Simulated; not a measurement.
# GaP: rattled cells

This session takes GaP and sets out to compute energies and forces of randomly disturbed cells.

Computed with an electronic-structure code (DFT r2SCAN, scalar-relativistic, plane waves, PAW, unless a step's input says otherwise).

### 1 The starting structure

Symmetry: F-43m, No. 216, cubic system. The conventional cell has a = 5.450 Å, b = 5.450 Å, c = 5.450 Å, α = 90.00°, β = 90.00°, γ = 90.00°. Around Ga (site symmetry -43m) lie 4 P at 2.36 Å. P (site symmetry -43m) has 4 Ga at 2.36 Å in its first shell of neighbours.

As a file:

```cif
data_structure
_symmetry_space_group_name_H-M 'F-43m'
_symmetry_Int_Tables_number 216
_cell_length_a 5.4505
_cell_length_b 5.4505
_cell_length_c 5.4505
_cell_angle_alpha 90.000
_cell_angle_beta 90.000
_cell_angle_gamma 90.000
_cell_volume 161.92
loop_
_atom_site_label
_atom_site_type_symbol
_atom_site_symmetry_multiplicity
_atom_site_Wyckoff_symbol
_atom_site_fract_x
_atom_site_fract_y
_atom_site_fract_z
_atom_site_occupancy
Ga1 Ga 4 a 0.00000 0.00000 0.00000 1
P1 P 4 d 0.25000 0.75000 0.25000 1
```

No relaxation comes first: the listed cell is the starting point.

### 2 The reference cell

The cell is repeated 4 times, 8 atoms in all. Reference values: F = -18201.9389 eV; pressure 0.04 GPa; largest force 0.000 eV/Å; gap on the mesh 1.85 eV. It was computed beforehand with the settings of the runs below.

### 3 Setting up rattled cells

All atoms are moved at random with no net shift, in some cells together with a random strain.

### 4 Point rms move = 0.468 Å

input.yaml reads:

```yaml
crystal:
  lattice:
    - [5.5458618136, -0.0972344519, 0.0813713118]
    - [0.0972344519, -5.6362593682, 0.1860902425]
    - [-0.0813713118, 0.1860902425, -5.4445397556]
  atoms:
    - { symbol: Ga, position: [-0.015550355, 0.4816285496, 0.4241745285] }
    - { symbol: Ga, position: [0.4194201082, -0.0363399357, 0.5087472904] }
    - { symbol: Ga, position: [0.4598277006, 0.4864597449, 0.0240488087] }
    - { symbol: Ga, position: [-0.0185878599, 0.0147779361, 0.0360333396] }
    - { symbol: P, position: [0.7935514257, 0.7898442678, 0.7876515345] }
    - { symbol: P, position: [0.2342955849, 0.3503301161, 0.7641199649] }
    - { symbol: P, position: [0.330231377, 0.6369340168, 0.195405017] }
    - { symbol: P, position: [0.7968120185, 0.2763653045, 0.2598195165] }
basis:
  ecutwfc: 500
kpoints:
  mp_grid: { grid: [6, 6, 6] }
hamiltonian:
  xc: r2scan
scf:
  occupations: { method: gaussian, width: 0.05 }
output:
  forces: true
  stress: true
  eigenvalues: true
```

Launch:

```bash
$ dft run input.yaml --threads 2 --pin off --max-ram 5120MiB --backend cpu --events-out ev --progress --plain --runs-dir out
```

The log of the run (excerpt; [...] marks lines left out):

```text
Warning: RAYON_NUM_THREADS=2 ignored (pool sized by the plan → 2); use --threads N
[...]
Pseudopotentials: kind: paw
Pseudopotential: Ga, paw, valence charge 13, recommended cutoff 500 eV (meta_gga), Ga.paw
Pseudopotential: P, paw, valence charge 5, recommended cutoff 500 eV (meta_gga), P.paw
Functional definition: r2SCAN
[...]
Crystal: 8 atoms, lattice volume = 169.907 Å³
Basis set: ecut = 500 eV, 4305 PW (Γ), exchange–correlation on 180×180×160 points (64 copies of the dense FFT grid, shifted against one another)
Bands: 44, of which v1, the nominal top of the filled ones, is band 36 counted from 1 (35 counted from 0)
Symmetry: 1 space group operations
Space group: P1 (ITA 1), of the structure as read, at distance tolerance 5.5e-5 Å
k-points: 112 of 216 (time reversal used)
[...]
SCF iter   1: F=—  HF=-18177.565454 eV  |F-HF|=—  |Δ(HF+E_count)|=         —  Δρ=1.12e-2  dr2=1.33e-1  dr2_τ=1.61e-1  ethr=1.77e-3  ⟨swp⟩=9.5  Hψ=25669  notcnv=0  defer=22
[...]
SCF iter   8: F=-18177.606334 eV  HF=-18177.606334 eV  |F-HF|=7.17e-8  |Δ(HF+E_count)|=   6.57e-8  Δρ=7.93e-6  dr2=9.55e-8  dr2_τ=3.98e-9  ethr=1.39e-10  ⟨swp⟩=12.2  Hψ=26319  notcnv=0
[...]
SCF converged after 8 iterations
Free energy (F): -18177.606334 eV
[...]
E sigma→0 (E₀):  -18177.606312 eV
Entropy (-TS):   -0.000044 eV (-0.006 meV/atom)
Fermi energy:    6.696275 eV
[...]
--- Forces (eV/Å), atoms counted from 1 ---
  atom   1  Ga     9.25342803   -10.81789302    -8.55057710
  atom   2  Ga     1.16486295    -0.43104422    -1.08104275
  atom   3  Ga    33.54300770    30.85928928    35.17825819
  atom   4  Ga     2.81469980    -0.39447573     0.55416968
  atom   5  P     -2.33172422     2.51590269     3.46832769
  atom   6  P     -2.68648447     4.79411430     4.26178048
  atom   7  P    -31.09297628   -35.70495628   -39.51512034
  atom   8  P    -10.66473448     9.17927031     5.68441441
[...]
--- Stress (GPa, compression-positive) ---
       31.708554      10.688116      14.145441
       10.688116      36.153615      42.002544
       14.145449      42.002551      42.580667
  P = ⅓ Tr σ = 36.8143 GPa (368.143 kbar)
--- Band table (eV; the first three rows and the last of 112) ---
[...]
```

It took 42 s on 2 threads of Oxide Virtual Turin-like (Zen 5), shared host; peak memory 1.2 GiB.

### 5 rms move = 0.102 Å

input.yaml reads:

```yaml
crystal:
  lattice:
    - [5.5996076323, 0.0833984005, 0.1838131039]
    - [-0.0833984005, -5.2872348559, 0.0718231711]
    - [-0.1838131039, 0.0718231711, -5.1228606686]
  atoms:
    - { symbol: Ga, position: [0.0118807152, 0.5119987179, 0.5005470214] }
    - { symbol: Ga, position: [0.5165078121, 0.0065322636, 0.4980531126] }
    - { symbol: Ga, position: [0.4958326694, 0.4834010557, -0.0151136715] }
    - { symbol: Ga, position: [-0.0057435686, -0.0106555379, -0.0013412218] }
    - { symbol: P, position: [0.7315804829, 0.7540424138, 0.762979877] }
    - { symbol: P, position: [0.2446949024, 0.248833224, 0.7400831865] }
    - { symbol: P, position: [0.2413093663, 0.7653264988, 0.2662998701] }
    - { symbol: P, position: [0.7639376202, 0.2405213639, 0.2484918257] }
basis:
  ecutwfc: 500
kpoints:
  mp_grid: { grid: [6, 6, 6] }
hamiltonian:
  xc: r2scan
scf:
  occupations: { method: gaussian, width: 0.05 }
output:
  forces: true
  stress: true
  eigenvalues: true
```

Launch:

```bash
$ dft run input.yaml --threads 2 --pin off --max-ram 5120MiB --backend cpu --events-out ev --progress --plain --runs-dir out
```

The log of the run (excerpt; [...] marks lines left out):

```text
Warning: RAYON_NUM_THREADS=2 ignored (pool sized by the plan → 2); use --threads N
[...]
Pseudopotentials: kind: paw
Pseudopotential: Ga, paw, valence charge 13, recommended cutoff 500 eV (meta_gga), Ga.paw
Pseudopotential: P, paw, valence charge 5, recommended cutoff 500 eV (meta_gga), P.paw
Functional definition: r2SCAN
[...]
Crystal: 8 atoms, lattice volume = 151.424 Å³
Basis set: ecut = 500 eV, 3847 PW (Γ), exchange–correlation on 180×160×160 points (64 copies of the dense FFT grid, shifted against one another)
Bands: 44, of which v1, the nominal top of the filled ones, is band 36 counted from 1 (35 counted from 0)
Symmetry: 1 space group operations
Space group: P1 (ITA 1), of the structure as read, at distance tolerance 5.3e-5 Å
k-points: 112 of 216 (time reversal used)
[...]
SCF converged after 7 iterations
Free energy (F): -18200.712146 eV
[...]
E sigma→0 (E₀):  -18200.712146 eV
Fermi energy:    8.624943 eV
[...]
--- Forces (eV/Å), atoms counted from 1 ---
  atom   1  Ga    -1.01046265    -0.37194959    -0.52219957
  atom   2  Ga    -0.36598421    -0.77472631    -0.23243980
  atom   3  Ga     0.45283979    -1.09374710    -1.99009669
  atom   4  Ga     1.04958828    -1.12942757    -0.31141501
  atom   5  P      0.38214752     1.52134774     1.13746219
  atom   6  P     -0.61068983     1.40554412     0.25380337
  atom   7  P      0.82889024     1.19248658     1.36888182
  atom   8  P     -0.72633559    -0.74942086     0.29605842
[...]
--- Stress (GPa, compression-positive) ---
        4.504164      -4.916411      -8.368150
       -4.916411       9.718746       2.356209
       -8.368150       2.356210      11.356235
  P = ⅓ Tr σ = 8.5264 GPa (85.264 kbar)
--- Band table (eV; the first three rows and the last of 112) ---
[...]
```

Wall time 45 s (2 threads of Oxide Virtual Turin-like (Zen 5), shared host); peak memory 1.1 GiB.

### 6 At rms move = 0.570 Å

input.yaml reads:

```yaml
crystal:
  lattice:
    - [5.8853067992, -0.1572792665, -0.3824619491]
    - [0.1572792665, -5.1848234019, 0.1061902146]
    - [0.3824619491, 0.1061902146, -5.7410190193]
  atoms:
    - { symbol: Ga, position: [-0.0661858951, 0.5411361644, 0.5396412942] }
    - { symbol: Ga, position: [0.6065522742, -0.1232751144, 0.450048229] }
    - { symbol: Ga, position: [0.4372261918, 0.5935023488, -0.0246906652] }
    - { symbol: Ga, position: [-0.0493702688, -0.0111585072, -0.0496016243] }
    - { symbol: P, position: [0.7344944187, 0.8118981318, 0.765925911] }
    - { symbol: P, position: [0.3159605815, 0.1577830562, 0.7845870506] }
    - { symbol: P, position: [0.273379643, 0.7909885476, 0.341313247] }
    - { symbol: P, position: [0.7479430547, 0.2391253728, 0.1927765578] }
basis:
  ecutwfc: 500
kpoints:
  mp_grid: { grid: [6, 6, 6] }
hamiltonian:
  xc: r2scan
scf:
  occupations: { method: gaussian, width: 0.05 }
output:
  forces: true
  stress: true
  eigenvalues: true
```

Launch:

```bash
$ dft run input.yaml --threads 2 --pin off --max-ram 5120MiB --backend cpu --events-out ev --progress --plain --runs-dir out
```

The log of the run (excerpt; [...] marks lines left out):

```text
Warning: RAYON_NUM_THREADS=2 ignored (pool sized by the plan → 2); use --threads N
[...]
Pseudopotentials: kind: paw
Pseudopotential: Ga, paw, valence charge 13, recommended cutoff 500 eV (meta_gga), Ga.paw
Pseudopotential: P, paw, valence charge 5, recommended cutoff 500 eV (meta_gga), P.paw
Functional definition: r2SCAN
[...]
Crystal: 8 atoms, lattice volume = 174.203 Å³
Basis set: ecut = 500 eV, 4435 PW (Γ), exchange–correlation on 180×160×180 points (64 copies of the dense FFT grid, shifted against one another)
Bands: 44, of which v1, the nominal top of the filled ones, is band 36 counted from 1 (35 counted from 0)
Symmetry: 1 space group operations
Space group: P1 (ITA 1), of the structure as read, at distance tolerance 5.6e-5 Å
k-points: 112 of 216 (time reversal used)
[...]
SCF converged after 10 iterations
Free energy (F): -18193.459431 eV
[...]
E sigma→0 (E₀):  -18193.457359 eV
Entropy (-TS):   -0.004143 eV (-0.518 meV/atom)
Fermi energy:    6.546626 eV
[...]
--- Forces (eV/Å), atoms counted from 1 ---
  atom   1  Ga     3.74651841     3.89376338     2.92457986
  atom   2  Ga    -1.65392270    -3.00845992     3.05766010
  atom   3  Ga    -0.79810529     1.60853192    -0.68444275
  atom   4  Ga     6.28255498    -2.21534371    -0.88288389
  atom   5  P     -3.35818599     1.94371087    -1.90219156
  atom   6  P     -1.05238289    -1.02569367     0.35801390
  atom   7  P     -1.61453457     0.81185656     0.73552384
  atom   8  P     -1.55197045    -2.00838431    -3.60626100
[...]
--- Stress (GPa, compression-positive) ---
        6.800703       5.228172      -2.759301
        5.228172       1.151585       6.381915
       -2.759300       6.381916      10.413576
  P = ⅓ Tr σ = 6.1220 GPa (61.220 kbar)
--- Band table (eV; the first three rows and the last of 112) ---
[...]
```

Run time: 63 s. Hardware: 2 threads of Oxide Virtual Turin-like (Zen 5), shared host; peak memory 1.2 GiB.

### 7 rms move = 0.120 Å

input.yaml reads:

```yaml
crystal:
  lattice:
    - [5.3787282889, 0.0112905406, 0.0495555782]
    - [-0.0112905406, -5.4909311471, -0.0137838928]
    - [-0.0495555782, -0.0137838928, -5.494602146]
  atoms:
    - { symbol: Ga, position: [0.0037579342, 0.4987439637, 0.5063379024] }
    - { symbol: Ga, position: [0.4989686725, -0.0078934576, 0.5221499033] }
    - { symbol: Ga, position: [0.4931012142, 0.5242269943, 0.0053240091] }
    - { symbol: Ga, position: [-0.0071115839, 0.0055680815, -0.0185778713] }
    - { symbol: P, position: [0.7319506531, 0.7369528195, 0.7673326785] }
    - { symbol: P, position: [0.2616576788, 0.2527289911, 0.7252413149] }
    - { symbol: P, position: [0.2560212101, 0.7452449691, 0.2328660624] }
    - { symbol: P, position: [0.761654221, 0.2444276384, 0.2593260007] }
basis:
  ecutwfc: 500
kpoints:
  mp_grid: { grid: [6, 6, 6] }
hamiltonian:
  xc: r2scan
scf:
  occupations: { method: gaussian, width: 0.05 }
output:
  forces: true
  stress: true
  eigenvalues: true
```

Launch:

```bash
$ dft run input.yaml --threads 2 --pin off --max-ram 5120MiB --backend cpu --events-out ev --progress --plain --runs-dir out
```

The log of the run (excerpt; [...] marks lines left out):

```text
[...]
SCF converged after 8 iterations
Free energy (F): -18201.101272 eV
[...]
E sigma→0 (E₀):  -18201.101272 eV
Fermi energy:    7.711296 eV
[...]
--- Forces (eV/Å), atoms counted from 1 ---
  atom   1  Ga    -0.35325096    -0.55590439     0.80943447
  atom   2  Ga     0.49520342     0.21866904     1.88529150
  atom   3  Ga     0.27356569     2.96112916    -0.39925219
  atom   4  Ga     0.53591549    -0.26115910    -0.56059224
  atom   5  P      1.84379228    -0.71199060     1.46038181
  atom   6  P     -0.50490428    -0.22533998    -2.00387480
  atom   7  P     -1.42831471    -1.37104466    -1.65238650
  atom   8  P     -0.86200711    -0.05436264     0.46099067
[...]
--- Stress (GPa, compression-positive) ---
        2.739703       1.142964       0.573516
        1.142964       0.720633       0.159581
        0.573516       0.159581       0.374826
  P = ⅓ Tr σ = 1.2784 GPa (12.784 kbar)
--- Band table (eV; the first three rows and the last of 112) ---
[...]
```

Wall time 51 s (2 threads of Oxide Virtual Turin-like (Zen 5), shared host); peak memory 1.2 GiB.

### 8 Point rms move = 0.197 Å

input.yaml reads:

```yaml
crystal:
  lattice:
    - [5.4505, 0.0, 0.0]
    - [0.0, -5.4505, 0.0]
    - [0.0, 0.0, -5.4505]
  atoms:
    - { symbol: Ga, position: [-0.0242982449, 0.4982674518, 0.4966940625] }
    - { symbol: Ga, position: [0.5011179718, -0.0132336561, 0.4744946165] }
    - { symbol: Ga, position: [0.5014093359, 0.4890176774, -0.0344337394] }
    - { symbol: Ga, position: [0.0227065034, 0.015988729, -0.0147607676] }
    - { symbol: P, position: [0.7126800601, 0.7698158249, 0.7379896851] }
    - { symbol: P, position: [0.2708887826, 0.243348523, 0.7970466329] }
    - { symbol: P, position: [0.2497332966, 0.7605360602, 0.2538152563] }
    - { symbol: P, position: [0.7657622945, 0.2362593897, 0.2891542536] }
basis:
  ecutwfc: 500
kpoints:
  mp_grid: { grid: [6, 6, 6] }
hamiltonian:
  xc: r2scan
scf:
  occupations: { method: gaussian, width: 0.05 }
output:
  forces: true
  stress: true
  eigenvalues: true
```

Launch:

```bash
$ dft run input.yaml --threads 2 --pin off --max-ram 5120MiB --backend cpu --events-out ev --progress --plain --runs-dir out
```

The log of the run (excerpt; [...] marks lines left out):

```text
Warning: RAYON_NUM_THREADS=2 ignored (pool sized by the plan → 2); use --threads N
[...]
Pseudopotentials: kind: paw
Pseudopotential: Ga, paw, valence charge 13, recommended cutoff 500 eV (meta_gga), Ga.paw
Pseudopotential: P, paw, valence charge 5, recommended cutoff 500 eV (meta_gga), P.paw
Functional definition: r2SCAN
[...]
Crystal: 8 atoms, lattice volume = 161.923 Å³
Basis set: ecut = 500 eV, 4067 PW (Γ), exchange–correlation on 160×160×160 points (64 copies of the dense FFT grid, shifted against one another)
Bands: 44, of which v1, the nominal top of the filled ones, is band 36 counted from 1 (35 counted from 0)
Symmetry: 1 space group operations
Space group: P1 (ITA 1), of the structure as read, at distance tolerance 5.5e-5 Å
k-points: 112 of 216 (time reversal used)
[...]
SCF converged after 8 iterations
Free energy (F): -18199.428356 eV
[...]
E sigma→0 (E₀):  -18199.428356 eV
Fermi energy:    7.715769 eV
[...]
--- Forces (eV/Å), atoms counted from 1 ---
  atom   1  Ga     1.74399918    -1.63261054    -1.64646900
  atom   2  Ga    -1.04850462    -1.29286881    -0.86144239
  atom   3  Ga     1.94222343    -2.35356378    -3.59291383
  atom   4  Ga    -2.56902894     1.93685056    -2.06453635
  atom   5  P      2.74458167     1.02345486    -1.21406671
  atom   6  P     -1.20087438     0.39610325     5.00717646
  atom   7  P     -0.94649833     1.84501893     1.09894948
  atom   8  P     -0.66590361     0.07762105     3.27334820
[...]
--- Stress (GPa, compression-positive) ---
        5.365927      -7.750468      -2.114295
       -7.750468       6.862369       0.019054
       -2.114295       0.019054       3.115547
  P = ⅓ Tr σ = 5.1146 GPa (51.146 kbar)
--- Band table (eV; the first three rows and the last of 112) ---
[...]
```

Wall time 43 s (2 threads of Oxide Virtual Turin-like (Zen 5), shared host); peak memory 1.1 GiB.

### 9 The scan collected

The scan, with free energies counted from the undisturbed cell:

```csv
rms move (Å),ΔE (meV/atom),largest force (eV/Å),shortest distance (Å),pressure (GPa),gap on the mesh (eV)
0.000,0.0,0.00,2.36,0.0,1.85
0.102,153.3,2.32,2.16,8.5,0.96
0.120,104.7,3.00,2.18,1.3,1.20
0.197,313.8,5.16,2.05,5.1,0.76
0.468,3041.6,61.67,1.41,36.8,0.17
0.570,1059.9,6.72,2.00,6.1,0.00
```

Where the gap reads zero, the mesh chosen for the insulator is on the coarse side.

### 10 Results

```
      quantity                                      value
costliest cell  3041.6 meV/atom at an rms move of 0.468 Å
```

In words: The cost runs from 104.7 to 3041.6 meV/atom. Energy over the square of the rms move lies between 3.3 and 14.8 eV/Å² per atom; a harmonic solid under isotropic random moves would keep it roughly constant, while strain and close contacts change it. The gap on the mesh, 1.85 eV at the start, reads zero at rms move = 0.570. Where forces pass 15 eV/Å atoms stand far too close, the PAW spheres overlap strongly and those numbers are rough.
